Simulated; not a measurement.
# TiSi2: other elements on the same sites

What happens to the structure of TiSi2 under Si → Sn? Each swap replaces an element on all its sites; cell and atoms are relaxed again.

Method: DFT PBEsol, scalar-relativistic, plane waves, PAW.

## (1) The starting structure

The structure is orthorhombic, space group Cmcm (No. 63). Conventional cell: a = 3.517 Å, b = 13.348 Å, c = 3.556 Å, α = 90.00°, β = 90.00°, γ = 90.00°. Ti (site symmetry m2m) is surrounded by 10 Si at 2.56 to 2.79 Å. Around Si (site symmetry m2m) lie 2 Si at 2.39 Å and 6 Ti at 2.56 to 2.79 Å. Si (site symmetry m2m) has 4 Si at 2.50 Å and 4 Ti at 2.64 to 2.65 Å as nearest neighbours.

Coordinates:

```cif
data_structure
_symmetry_space_group_name_H-M 'Cmcm'
_symmetry_Int_Tables_number 63
_cell_length_a 3.5170
_cell_length_b 13.3482
_cell_length_c 3.5556
_cell_angle_alpha 90.000
_cell_angle_beta 90.000
_cell_angle_gamma 90.000
_cell_volume 166.92
loop_
_atom_site_label
_atom_site_type_symbol
_atom_site_symmetry_multiplicity
_atom_site_Wyckoff_symbol
_atom_site_fract_x
_atom_site_fract_y
_atom_site_fract_z
_atom_site_occupancy
Ti1 Ti 4 c 0.50000 0.60248 0.75000 1
Si1 Si 4 c 0.50000 0.94001 0.75000 1
Si2 Si 4 c 0.00000 0.75028 0.75000 1
```

It goes back to an entry of the Materials Project, which need not be the stable form.

This cell was relaxed beforehand with the same method: volume 13.91 Å³/atom, gap on the mesh none (metal).

## (2) The substitution Si → Sn

TiSn2 starts from the relaxed positions of TiSi2, with all lengths scaled by 1.097, a guess from tabulated radii.

## (3) A first look at the start (TiSn2)

input.yaml

```yaml
crystal:
  lattice:
    - [1.9288987299, -7.3207437139, 0.0]
    - [1.9288987299, 7.3207437139, 0.0]
    - [0.0, 0.0, 3.9000994678]
  atoms:
    - { symbol: Ti, position: [0.8975172572, 0.1024827428, 0.75] }
    - { symbol: Ti, position: [0.1024827428, 0.8975172572, 0.25] }
    - { symbol: Sn, position: [0.5599863171, 0.4400136829, 0.75] }
    - { symbol: Sn, position: [0.4400136829, 0.5599863171, 0.25] }
    - { symbol: Sn, position: [0.2497198023, 0.7502801977, 0.75] }
    - { symbol: Sn, position: [0.7502801977, 0.2497198023, 0.25] }
basis:
  ecutwfc: 420
kpoints:
  mp_grid: { grid: [6, 6, 6] }
hamiltonian:
  xc: pbesol
scf:
  occupations: { method: gaussian, width: 0.1 }
output:
  forces: true
  stress: true
  eigenvalues: true
```

Started as:

```bash
> dft run input.yaml --threads 1 --pin off --max-ram 2560MiB --backend cpu --events-out ev --progress --plain --runs-dir out
```

The program printed (excerpt; [...] marks lines left out):

```text
Warning: RAYON_NUM_THREADS=1 ignored (pool sized by the plan → 1); use --threads N
[...]
Pseudopotentials: kind: paw
Pseudopotential: Ti, paw, valence charge 12, recommended cutoff 420 eV (normal), Ti.paw
Pseudopotential: Sn, paw, valence charge 14, recommended cutoff 420 eV (normal), Sn.paw
Functional definition: PBEsol
[...]
Crystal: 6 atoms, lattice volume = 110.146 Å³
Basis set: ecut = 420 eV, 2151 PW (Γ), exchange–correlation on 108×108×54 points (8 copies of the dense FFT grid, shifted against one another)
Bands: 48, of which v1, the nominal top of the filled ones, is band 40 counted from 1 (39 counted from 0)
Symmetry: 8 space group operations
Space group: Cmcm (ITA 63), of the structure as read, at distance tolerance 4.8e-5 Å
k-points: 52 of 216
[...]
SCF iter   1: F=—  HF=-28747.403843 eV  |F-HF|=—  |Δ(HF+E_count)|=         —  Δρ=5.90e-3  dr2=8.28e-2  ethr=1.77e-3  ⟨swp⟩=6.8  Hψ=10096  notcnv=0
[...]
SCF iter   7: F=-28747.383134 eV  HF=-28747.383134 eV  |F-HF|=2.96e-8  |Δ(HF+E_count)|=   1.16e-7  Δρ=4.90e-6  dr2=4.30e-8  ethr=1.25e-10  ⟨swp⟩=10.6  Hψ=11221  notcnv=0
[...]
SCF converged after 7 iterations
Free energy (F): -28747.383134 eV
[...]
E sigma→0 (E₀):  -28747.377346 eV
Entropy (-TS):   -0.011576 eV (-1.929 meV/atom)
Fermi energy:    16.139053 eV
[...]
--- Forces (eV/Å), atoms counted from 1 ---
  atom   1  Ti     0.00000000     0.03858764     0.00000000
  atom   2  Ti    -0.00000000    -0.03858764    -0.00000000
  atom   3  Sn    -0.00000000    -2.07933135    -0.00000000
  atom   4  Sn     0.00000000     2.07933135     0.00000000
  atom   5  Sn     0.00000000     0.02495462     0.00000000
  atom   6  Sn    -0.00000000    -0.02495462    -0.00000000
[...]
--- Stress (GPa, compression-positive) ---
       13.645469      -0.000000      -0.000000
       -0.000000      13.290387      -0.000000
       -0.000000      -0.000000      21.391949
  P = ⅓ Tr σ = 16.1093 GPa (161.093 kbar)
--- Band table (eV; the first three rows and the last of 52) ---
[...]
```

Run time: 4.8 s. Hardware: 1 thread of AMD EPYC 9R45 (Zen 5), shared host; peak memory 0.59 GiB.

From the probe: pressure 16.1 GPa, largest force 2.08 eV/Å, gap on this mesh none (metal). Stress or forces are large, so a loose relaxation on a coarse mesh comes first.

## (4) Coarse relaxation (TiSn2)

Edit input.yaml of step 3 so:

```diff
@@ -24 +24,6 @@
   eigenvalues: true
+relax:
+  adjacent_minimum: "off"
+  f_tol: 0.05
+  max_steps: 60
+  cell: { stress_tol: 0.5 }
```

Started as:

```bash
> dft run input.yaml --threads 1 --pin off --max-ram 2560MiB --backend cpu --events-out ev --progress --plain --runs-dir out
```

The program printed:

```text
Warning: RAYON_NUM_THREADS=1 ignored (pool sized by the plan → 1); use --threads N
Engine: dft, x86_64-unknown-linux-gnu
[... 4 set-up lines as earlier in the session ...]
  exchange = pbesol_x
  correlation = pbesol_c
Crystal: 6 atoms, lattice volume = 110.146 Å³
Basis set: ecut = 420 eV, 2151 PW (Γ), exchange–correlation on 108×108×54 points (8 copies of the dense FFT grid, shifted against one another)
Bands: 48, of which v1, the nominal top of the filled ones, is band 40 counted from 1 (39 counted from 0)
[... 2 set-up lines as earlier in the session ...]
k-points: 52 of 216
Non-local potential: Ti, projectors of the file, l = 0: 3, l = 1: 2, l = 2: 3, l = 3: 1
Non-local potential: Sn, projectors of the file, l = 0: 2, l = 1: 2, l = 2: 2, l = 3: 2
PAW form: soft (Blöchl's): semilocal exchange-correlation on the pseudo side does not see the compensation charge
PAW frozen core: Ti, regenerated for the run's functional, and the local potential with it (the file was generated under x = pbe(κ = 0.804, μ = 0.2195149727645171), c = pbe(β = 0.06672455060314922))
PAW frozen core: Sn, regenerated for the run's functional, and the local potential with it (the file was generated under x = pbe(κ = 0.804, μ = 0.2195149727645171), c = pbe(β = 0.06672455060314922))
PAW one-centre angular grid: Ti, 590 points (default); XC on 64 Gauss nodes
PAW one-centre angular grid: Sn, 590 points (default); XC on 64 Gauss nodes
Initial density: superposition of atomic densities (neutral atoms: chi_scale 0, normalization atom), corrected by the library's trained network
Initial wavefunctions: pseudopotential atomic-orbital guess
Functional: x = pbesol(κ = 0.804, μ = 0.12345679012345678), c = pbesol(β = 0.046)
SCF iter   1: F=—  HF=-28747.403843 eV  |F-HF|=—  |Δ(HF+E_count)|=         —  Δρ=5.90e-3  dr2=8.28e-2  ethr=1.77e-3  ⟨swp⟩=6.8  Hψ=10096  notcnv=0
preconditioner: auto → Kerker (q_TF=auto, 2.587 Å⁻¹)  [metal: Δε(μ)=0.026 eV  Ē_g=16.830 eV  σ=0.100 eV  W_gap=0.15  n_scr=32 (ndim 8)  ℏωp=28.3 eV  f_vac=0.000  D(μ)=2.28/eV (n_scr^D=14)]
SCF iter   2: F=—  HF=-28747.390831 eV  |F-HF|=—  |Δ(HF+E_count)|=   1.30e-2  Δρ=2.97e-3  dr2=3.90e-2  ethr=1.03e-4  ⟨swp⟩=1.2  Hψ=2939  notcnv=0  defer=9
SCF iter   3: F=—  HF=-28747.384366 eV  |F-HF|=—  |Δ(HF+E_count)|=   6.46e-3  Δρ=7.89e-4  dr2=6.63e-3  ethr=4.88e-5  ⟨swp⟩=2.0  Hψ=2757  notcnv=0  defer=9
SCF iter   4: F=—  HF=-28747.383212 eV  |F-HF|=—  |Δ(HF+E_count)|=   1.15e-3  Δρ=2.68e-4  dr2=1.33e-4  ethr=8.28e-6  ⟨swp⟩=2.0  Hψ=2880  notcnv=0  defer=9
SCF iter   5: F=—  HF=-28747.383191 eV  |F-HF|=—  |Δ(HF+E_count)|=   2.12e-5  Δρ=9.57e-5  dr2=1.59e-5  ethr=1.66e-7  ⟨swp⟩=2.0  Hψ=2897  notcnv=0  defer=9
SCF iter   6: F=—  HF=-28747.383134 eV  |F-HF|=—  |Δ(HF+E_count)|=   5.68e-5  Δρ=2.04e-5  dr2=6.53e-7  ethr=1.98e-8  ⟨swp⟩=2.0  Hψ=2849  notcnv=0  defer=25
SCF iter   7: F=-28747.383134 eV  HF=-28747.383134 eV  |F-HF|=2.96e-8  |Δ(HF+E_count)|=   1.16e-7  Δρ=4.90e-6  dr2=4.30e-8  ethr=1.25e-10  ⟨swp⟩=10.6  Hψ=11220  notcnv=0
SCF 1 converged in 7 iterations: F = -28747.383134 eV  dr2 = 4.30e-8
relax step   1: F+E_penalty+E_count = -28747.38313395 eV  Δ(F+E_penalty+E_count) = +0.000e0 eV  max|allowed force component| = 2.079e0 eV/Å  Δτ_max = 0.0000 Å  P = +16.109 GPa  Ω = 110.146 Å³  (7 SCF iters, dr2 threshold 1.00e-7 eV, accepted)
Crystal: 6 atoms, lattice volume = 122.986 Å³
Basis set: ecut = 420 eV, 2395 PW (Γ), exchange–correlation on 108×108×54 points (8 copies of the dense FFT grid, shifted against one another)
Initial density: handed on by an earlier stage of this run
Initial wavefunctions: those handed on with the density
iter 1 solved again at ethr=7.96e-4 eV; its pass at ethr=3.10e-3 eV (dr2=6.37e-1 eV) is discarded
SCF iter   1: F=—  HF=-28748.325388 eV  |F-HF|=—  |Δ(HF+E_count)|=         —  Δρ=1.40e-2  dr2=6.45e-1  ethr=7.96e-4  ⟨swp⟩=1.0  Hψ=12593  notcnv=0
preconditioner: auto → Kerker (q_TF=auto, 2.540 Å⁻¹)  [metal: Δε(μ)=0.003 eV  Ē_g=16.690 eV  σ=0.100 eV  W_gap=0.02  n_scr=40 (ndim 8)  ℏωp=26.8 eV  f_vac=0.000  D(μ)=2.48/eV (n_scr^D=14)]
SCF iter   2: F=—  HF=-28748.262119 eV  |F-HF|=—  |Δ(HF+E_count)|=   6.33e-2  Δρ=6.49e-3  dr2=1.72e-1  ethr=7.96e-4  ⟨swp⟩=2.0  Hψ=3042  notcnv=0
SCF iter   3: F=—  HF=-28748.237911 eV  |F-HF|=—  |Δ(HF+E_count)|=   2.42e-2  Δρ=1.44e-3  dr2=1.19e-2  ethr=2.15e-4  ⟨swp⟩=2.0  Hψ=2779  notcnv=0
SCF iter   4: F=—  HF=-28748.236006 eV  |F-HF|=—  |Δ(HF+E_count)|=   1.91e-3  Δρ=3.86e-4  dr2=8.29e-4  ethr=1.49e-5  ⟨swp⟩=2.0  Hψ=3015  notcnv=0
SCF iter   5: F=—  HF=-28748.235868 eV  |F-HF|=—  |Δ(HF+E_count)|=   1.38e-4  Δρ=1.19e-4  dr2=1.07e-4  ethr=1.04e-6  ⟨swp⟩=2.0  Hψ=2948  notcnv=0
SCF iter   6: F=—  HF=-28748.235782 eV  |F-HF|=—  |Δ(HF+E_count)|=   8.62e-5  Δρ=4.26e-5  dr2=5.05e-6  ethr=1.34e-7  ⟨swp⟩=2.0  Hψ=2974  notcnv=0
SCF iter   7: F=-28748.235780 eV  HF=-28748.235780 eV  |F-HF|=2.93e-7  |Δ(HF+E_count)|=   1.30e-6  Δρ=1.47e-5  dr2=3.74e-7  ethr=7.50e-10  ⟨swp⟩=9.1  Hψ=12239  notcnv=0
SCF 2 converged in 7 iterations: F = -28748.235780 eV  dr2 = 3.74e-7
relax step   2: F+E_penalty+E_count = -28748.23578001 eV  Δ(F+E_penalty+E_count) = -8.526e-1 eV  max|allowed force component| = 2.427e-2 eV/Å  Δτ_max = 0.1132 Å  P = +1.079 GPa  Ω = 122.986 Å³  energy of the carried Pulay correction = -5.310e-3 eV  (7 SCF iters, dr2 threshold 6.00e-7 eV, accepted)
Crystal: 6 atoms, lattice volume = 123.975 Å³
Basis set: ecut = 420 eV, 2415 PW (Γ), exchange–correlation on 108×108×54 points (8 copies of the dense FFT grid, shifted against one another)
iter 1 solved again at ethr=3.67e-6 eV; its pass at ethr=3.10e-3 eV (dr2=2.93e-3 eV) is discarded
SCF iter   1: F=—  HF=-28748.242694 eV  |F-HF|=—  |Δ(HF+E_count)|=         —  Δρ=1.02e-3  dr2=3.00e-3  ethr=3.67e-6  ⟨swp⟩=2.0  Hψ=12647  notcnv=0
preconditioner: auto → Kerker (q_TF=auto, 2.536 Å⁻¹)  [metal: Δε(μ)=0.020 eV  Ē_g=16.363 eV  σ=0.100 eV  W_gap=0.11  n_scr=40 (ndim 8)  ℏωp=26.7 eV  f_vac=0.000  D(μ)=2.43/eV (n_scr^D=14)]
SCF iter   2: F=—  HF=-28748.242352 eV  |F-HF|=—  |Δ(HF+E_count)|=   3.42e-4  Δρ=5.05e-4  dr2=8.28e-4  ethr=3.67e-6  ⟨swp⟩=1.9  Hψ=2619  notcnv=0
SCF iter   3: F=—  HF=-28748.242198 eV  |F-HF|=—  |Δ(HF+E_count)|=   1.54e-4  Δρ=1.14e-4  dr2=5.03e-5  ethr=1.03e-6  ⟨swp⟩=2.0  Hψ=2824  notcnv=0
SCF iter   4: F=—  HF=-28748.242116 eV  |F-HF|=—  |Δ(HF+E_count)|=   8.16e-5  Δρ=3.25e-5  dr2=2.98e-6  ethr=6.29e-8  ⟨swp⟩=2.0  Hψ=3105  notcnv=0
iter 5 did not close the SCF: its close was put off for the readings that it lacked (scf_convergence_deferred on its scf_iter line)
SCF iter   5: F=-28748.242115 eV  HF=-28748.242116 eV  |F-HF|=2.64e-7  |Δ(HF+E_count)|=   5.62e-7  Δρ=9.72e-6  dr2=3.24e-7  ethr=3.72e-9  ⟨swp⟩=2.0  Hψ=2957  notcnv=0
SCF iter   6: F=-28748.242115 eV  HF=-28748.242115 eV  |F-HF|=1.59e-8  |Δ(HF+E_count)|=   4.55e-8  Δρ=2.76e-6  dr2=2.03e-8  ethr=4.05e-10  ⟨swp⟩=3.4  Hψ=8462  notcnv=0
SCF 3 converged in 6 iterations: F = -28748.242115 eV  dr2 = 2.03e-8
relax step   3: F+E_penalty+E_count = -28748.24211547 eV  Δ(F+E_penalty+E_count) = -6.335e-3 eV  max|allowed force component| = 2.250e-2 eV/Å  Δτ_max = 0.0031 Å  P = +0.245 GPa  Ω = 123.975 Å³  energy of the carried Pulay correction = -5.695e-3 eV  (6 SCF iters, dr2 threshold 6.00e-7 eV, accepted)
Basis set: ecut = 420 eV, 2415 PW (Γ), exchange–correlation on 108×108×60 points (8 copies of the dense FFT grid, shifted against one another)
Initial wavefunctions: pseudopotential atomic-orbital guess (no wavefunctions were taken with the density)
iter 1 solved again at ethr=4.57e-8 eV; its pass at ethr=3.10e-3 eV (dr2=3.66e-5 eV) is discarded
SCF iter   1: F=—  HF=-28748.247690 eV  |F-HF|=—  |Δ(HF+E_count)|=         —  Δρ=2.88e-4  dr2=5.34e-6  ethr=4.57e-8  ⟨swp⟩=4.0  Hψ=17181  notcnv=0
preconditioner: auto → Kerker (q_TF=auto, 2.536 Å⁻¹)  [metal: Δε(μ)=0.024 eV  Ē_g=16.343 eV  σ=0.100 eV  W_gap=0.13  n_scr=40 (ndim 8)  ℏωp=26.7 eV  f_vac=0.000  D(μ)=2.42/eV (n_scr^D=14)]
SCF iter   2: F=—  HF=-28748.247765 eV  |F-HF|=—  |Δ(HF+E_count)|=   7.54e-5  Δρ=1.47e-4  dr2=2.39e-6  ethr=6.68e-9  ⟨swp⟩=2.0  Hψ=4575  notcnv=0
SCF iter   3: F=—  HF=-28748.247775 eV  |F-HF|=—  |Δ(HF+E_count)|=   9.41e-6  Δρ=2.06e-5  dr2=1.11e-7  ethr=2.99e-9  ⟨swp⟩=3.0  Hψ=4628  notcnv=0
SCF iter   4: F=—  HF=-28748.247775 eV  |F-HF|=—  |Δ(HF+E_count)|=   1.40e-7  Δρ=2.69e-6  dr2=1.05e-8  ethr=1.39e-10  ⟨swp⟩=2.0  Hψ=2878  notcnv=0
iter 5 did not close the SCF: its close was put off for the readings that it lacked (scf_convergence_deferred on its scf_iter line)
SCF iter   5: F=-28748.247775 eV  HF=-28748.247775 eV  |F-HF|=5.42e-10  |Δ(HF+E_count)|=   1.75e-9  Δρ=4.26e-7  dr2=6.89e-10  ethr=1.31e-11  ⟨swp⟩=2.1  Hψ=3070  notcnv=0
SCF iter   6: F=-28748.247775 eV  HF=-28748.247775 eV  |F-HF|=9.46e-11  |Δ(HF+E_count)|=  1.02e-10  Δρ=1.54e-7  dr2=1.08e-10  ethr=1.00e-12  ⟨swp⟩=3.2  Hψ=7906  notcnv=0
SCF 4 converged in 6 iterations: F = -28748.247775 eV  dr2 = 1.08e-10
relax step   4: F+E_penalty+E_count = -28748.24777502 eV  Δ(F+E_penalty+E_count) = -5.660e-3 eV  max|allowed force component| = 2.250e-2 eV/Å  Δτ_max = 0.0000 Å  P = +0.254 GPa  Ω = 123.975 Å³  stress off target by 4.96e-1 GPa  SCF on the basis re-selected at this cell (its energy is not comparable with the rows above)  (6 SCF iters)
basis re-selected at this cell: Δ(F+E_penalty+E_count) = -5.660e-3 eV, ΔP = +0.008 GPa vs the last step (what re-selecting the basis moved, of the pressure what is left beyond the Pulay correction that the steps carried, after the strain that the cell walked since its last selection, with what the two solves' SCF thresholds leave and, on support functions, any second-order correction that the steps lacked; it is no measure of the basis error at this ecutwfc). The dense FFT grid was sized anew with the basis: this SCF ran on 54×54×30 points, the steps before it on 54×54×27, so part of this shift can come from that change (see relax.cell in the input reference). This SCF's stress stands 4.96e-1 GPa from its target on what of the cell is left free (relax.cell.stress_tol is 5.00e-1 GPa) and its largest allowed force component is 2.25e-2 eV/Å (relax.f_tol is 5.00e-2 eV/Å): within both
SCF converged after 6 iterations
Free energy (F): -28748.247775 eV
Harris-Foulkes:  -28748.247775 eV  (|F-HF|=9.46e-11)
Internal energy: -28748.235691 eV  (E = F + TS)
E sigma→0 (E₀):  -28748.241733 eV
Entropy (-TS):   -0.012084 eV (-2.014 meV/atom)
Fermi energy:    13.922814 eV
--- Per-component energies (eV) ---
  E_band       = -482.368149
  E_kinetic    = 1302.147880
  E_local      = -4463.868956  (includes V_loc(G=0)·N_el)
  E_nonlocal   = -98.103034
  E_hartree    = 2592.645006
  E_xc         = -1713.263901
  E_vxc        = -635.220958  (∫ρ·V_xc dr)
  E_paw        = -18313.555459  (= ΣΔE_a)
  E_vpaw       = -1772.613451  (= ΣTr[D̂ρ^β])
  E_aug_tail   = 0.000235  (compensation charges beyond the density's cutoff)
  E_ewald      = -8055.655589
  E_core_change = 1.418128  (= ΣΔE_core)
  E_smearing   = -0.012084  (= −TS)
  E_closure    = 0.000000  (closes the sum)
  Σ components = -28748.247775   (vs F -28748.247775, Δ=0.00e0)
--- Forces (eV/Å), atoms counted from 1 ---
  atom   1  Ti     0.00000000     0.00174468     0.00000000
  atom   2  Ti    -0.00000000    -0.00174468    -0.00000000
  atom   3  Sn    -0.00000000    -0.01535222    -0.00000000
  atom   4  Sn     0.00000000     0.01535222     0.00000000
  atom   5  Sn     0.00000000    -0.02250120     0.00000000
  atom   6  Sn    -0.00000000     0.02250120    -0.00000000
  max |Σ_I F_I| component: 3.47e-18 eV/Å
--- Stress (GPa, compression-positive) ---
        0.278483      -0.000000       0.000000
       -0.000000      -0.013246      -0.000000
        0.000000      -0.000000       0.496010
  P = ⅓ Tr σ = 0.2537 GPa (2.537 kbar)
--- Band table (eV; the first three rows and the last of 52) ---
  k-point 0: bands = ["-43.1708", "-43.1692", "-19.5850", "-19.5783", "-19.5646", "-19.5618", "-19.5307", "-19.5103", "-8.1927", "-7.9707", "-7.8410", "-7.8157", "-7.7752", "-7.7745", "-7.7090", "-7.6213", "-7.5782", "-7.5763", "-7.5759", "-7.5509", "-7.5107", "-7.5094", "-7.4870", "-7.4852", "-7.4831", "-7.4251", "-7.3822", "-7.2942", "1.9233", "4.2962", "5.8257", "10.6140", "10.8139", "11.3135", "11.9403", "12.0889", "12.2307", "12.4244", "12.6591", "14.1655", "14.2868", "14.4222", "14.4910", "14.9267", "15.2920", "15.6894", "15.7469", "16.1405"]
  k-point 1: bands = ["-43.1706", "-43.1692", "-19.5877", "-19.5820", "-19.5646", "-19.5622", "-19.5288", "-19.5113", "-8.1386", "-7.9369", "-7.8151", "-7.7995", "-7.7662", "-7.7614", "-7.6920", "-7.6201", "-7.5931", "-7.5797", "-7.5747", "-7.5704", "-7.5361", "-7.5197", "-7.4956", "-7.4854", "-7.4777", "-7.4309", "-7.3969", "-7.3610", "2.1822", "4.5385", "6.0127", "8.4771", "10.4010", "11.5423", "11.7332", "12.3540", "12.4885", "12.5167", "12.9172", "13.9045", "14.2563", "14.3647", "14.6376", "14.7875", "15.4141", "15.5216", "15.6628", "16.3753"]
  k-point 2: bands = ["-43.1701", "-43.1693", "-19.5927", "-19.5896", "-19.5646", "-19.5632", "-19.5242", "-19.5142", "-7.9870", "-7.8478", "-7.7557", "-7.7550", "-7.7342", "-7.7257", "-7.6551", "-7.6308", "-7.6284", "-7.6084", "-7.6073", "-7.5842", "-7.5805", "-7.5618", "-7.5379", "-7.5301", "-7.4770", "-7.4703", "-7.4366", "-7.4226", "2.9555", "5.2556", "5.7622", "7.1240", "8.6952", "10.3284", "12.0151", "12.2959", "12.7203", "12.7951", "13.5936", "13.9288", "14.1890", "14.3901", "14.5007", "15.1640", "15.4938", "15.8128", "16.0604", "16.2961"]
  k-point 51: bands = ["-43.1696", "-43.1696", "-19.5943", "-19.5943", "-19.5641", "-19.5641", "-19.5187", "-19.5187", "-7.7700", "-7.7700", "-7.7286", "-7.7286", "-7.7021", "-7.7021", "-7.6795", "-7.6795", "-7.6784", "-7.6784", "-7.6508", "-7.6508", "-7.5766", "-7.5766", "-7.5761", "-7.5761", "-7.4742", "-7.4742", "-7.4281", "-7.4281", "4.4534", "4.4534", "5.6492", "5.6492", "10.8562", "10.8562", "11.1826", "11.1826", "12.3778", "12.3778", "13.4807", "13.4807", "14.0875", "14.0875", "14.6341", "14.6341", "15.5668", "15.5668", "16.1727", "16.1727"]
--- Relaxed structure (3 steps of the walk, 3 accepted, 1 SCFs on fresh bases) ---
  F+E_penalty+E_count = -28748.24777502 eV   max|allowed force component| = 2.250e-2 eV/Å   (the final SCF, on the basis selected at the relaxed cell)
  cell:  # Å, volume = 123.9752 Å³
    - [1.994379246844748, -7.538150546955861, -9.759462707414107e-18]
    - [1.994379246844748, 7.538150546955861, -9.759462707414126e-18]
    - [-1.973295680130031e-17, -4.700896116031801e-33, 4.123179751028504]
  atoms:
    - { symbol: Ti, position: [0.8967884306477514, 0.10321156935224857, 0.75] }
    - { symbol: Ti, position: [0.10321156935224857, 0.8967884306477514, 0.25] }
    - { symbol: Sn, position: [0.5675077008307334, 0.4324922991692665, 0.75] }
    - { symbol: Sn, position: [0.4324922991692665, 0.5675077008307334, 0.25] }
    - { symbol: Sn, position: [0.24953345543222016, 0.7504665445677798, 0.75] }
    - { symbol: Sn, position: [0.7504665445677798, 0.24953345543222016, 0.25] }
```

Run time: 24 s. Hardware: 1 thread of AMD EPYC 9R45 (Zen 5), shared host; peak memory 0.65 GiB.

The steps of the relaxation:

```
step  E - E(step 1) (eV/cell)  largest force component (eV/Å)  pressure (GPa)  volume (Å³)
   1                   0.0000                          2.0793           16.11       110.15
   2                  -0.8526                          0.0243            1.08       122.99
   3                  -0.8590                          0.0225            0.25       123.98
   4                  -0.8646                          0.0225            0.25       123.98
```

Step 1 is the start. Step 4 repeats the geometry before it on a plane-wave basis chosen anew for that cell, so its energy need not be comparable with the rows above.

Lengths and angles in the start's conventional setting:

|  | before | after | change |
| --- | --- | --- | --- |
| a (Å) | 3.858 | 3.989 | +3.4 % |
| b (Å) | 14.641 | 15.076 | +3.0 % |
| c (Å) | 3.900 | 4.123 | +5.7 % |
| volume (Å³/atom) | 18.36 | 20.66 | +12.6 % |
| shortest distance (Å) | 2.625 | 2.868 | +9.3 % |
| space group (0.01 Å) | Cmcm | Cmcm | same |

The run keeps the 8 symmetry operations of the start, so it could not have lowered the symmetry.

[end of part 1 of 2]
